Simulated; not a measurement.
Debugging a test of the smearing width of RbBr3, space group I4/mmm (unnamed code's Python interface).

The script reads `rbbr3.xyz`:
```text
4
Lattice="-2.2585671 2.2585671 6.43700423 2.2585671 -2.2585671 6.43700423 2.2585671 2.2585671 -6.43700423" Properties=species:S:1:pos:R:3 pbc="T T T"
Rb    0.00000000    0.00000000    0.00000000
Br    0.00000000    2.25856710    3.21850212
Br    2.25856710    0.00000000    3.21850212
Br    0.00000000    0.00000000    6.43700423
```

Notebook, run cell by cell (the value of a cell's last expression is shown):

```python
import dft
import matplotlib.pyplot as plt
```

```python
system = dft.Crystal.from_extxyz("rbbr3.xyz")

job = (
    system.calculation()
    .functional("pbe")
    .basis(510)
    .kpoints(density=3.8)
    .scf(tolerance=1e-09)
    .correlation("mp2")
    .forces()
    .stress()
)
```

```python
rows = []
for value in [0.25, 0.15, 0.1, 0.05, 0.025]:
    r = job.occupations("cold", width=value).run(threads=1).report
    rows.append((value, r["free_energy_ev"] / len(r["lattice"]["sites"]), r["n_iterations"], sum(r["stress_gpa"][i][i] for i in range(3)) / 3, max(abs(f) for row in r["forces_ev_ang"] for f in row), r["n_kpoints"]))
```

    Traceback (most recent call last):
      File "<cell 3>", line 3, in <module>
        r = job.occupations("cold", width=value).run(threads=1).report
            ~~~~~~~~~~~~~~~~~~~~~~~~~~~~~~~~~~~~~~~~^^^^^^^^^^^
      ...
    dft.RefusalError: invalid value for `correlation`: it needs basis.gaussian or hamiltonian.integrals

What is wrong, and how is it mended?

The fault: a wavefunction method is asked of a plane-wave crystal. The correction:

```diff
--- before
+++ after
@@
     .scf(tolerance=1e-09)
-    .correlation("mp2")
     .forces()
```

Run as a notebook:

(earlier cells as before)

```python
system = dft.Crystal.from_extxyz("rbbr3.xyz")

job = (
    system.calculation()
    .functional("pbe")
    .basis(510)
    .kpoints(density=3.8)
    .scf(tolerance=1e-09)
    .forces()
    .stress()
)
```

```python
rows = []
for value in [0.25, 0.15, 0.1, 0.05, 0.025]:
    r = job.occupations("cold", width=value).run(threads=1).report
    rows.append((value, r["free_energy_ev"] / len(r["lattice"]["sites"]), r["n_iterations"], sum(r["stress_gpa"][i][i] for i in range(3)) / 3, max(abs(f) for row in r["forces_ev_ang"] for f in row), r["n_kpoints"]))
```

    DeckWarning: output.stress: scf.convergence.dr2_threshold = 1e-9 eV is looser than the 4e-10 eV advised for a printed stress (1e-10 eV for each atom of the cell: 4). What an SCF threshold leaves in a stress goes as its square root, and in the free energy as the threshold itself, and one threshold admits the most on a small cell: of the crystals measured, under no hybrid functional and no lock of [...]

```python
print("  width (eV)   F/atom (eV)    iterations       P (GPa)  max component (eV/A)      k-points")
for row in rows:
    print(f"{str(row[0]):>12s}  {row[1]:12.5f}  {row[2]:12d}  {row[3]:12.3f}  {row[4]:20.4f}  {row[5]:12d}")
```

      width (eV)   F/atom (eV)    iterations       P (GPa)  max component (eV/A)      k-points
            0.25   -2904.81952            10         0.621                0.0000            59
            0.15   -2904.82379            11         0.644                0.0000            59
             0.1   -2904.82509            10         0.655                0.0000            59
            0.05   -2904.82524            11         0.646                0.0000            59
           0.025   -2904.82507            14         0.645                0.0000            59

```python
# the last row is the reference
for row in rows[:-1]:
    shift = 1000 * (row[1] - rows[-1][1])
    print(f"{row[0]}: {shift:+.2f} meV/atom" + ("  (within 2 meV)" if abs(shift) < 2 else ""))
plt.figure(figsize=(4.5, 3))
plt.plot([str(row[0]) for row in rows], [1000 * (row[1] - rows[-1][1]) for row in rows], "o-")
plt.xlabel("width (eV)")
plt.ylabel("F - F(last) (meV/atom)")
plt.tight_layout()
plt.savefig("smear.png", dpi=100)
```

    0.25: +5.55 meV/atom
    0.15: +1.27 meV/atom  (within 2 meV)
    0.1: -0.02 meV/atom  (within 2 meV)
    0.05: -0.18 meV/atom  (within 2 meV)

Notes:
- Forces vanish by symmetry here and test nothing.
- The narrowest width needs the finest mesh, so the last row is no converged reference.
- Pressure is positive in compression.
- This cell is a computed structure, which may not be the phase found in nature.
- Warnings are shown shortened and without file and line.
- Run time: 95 s on 1 thread of Arm Neoverse N1 (shared host), peak memory 0.57 GiB.
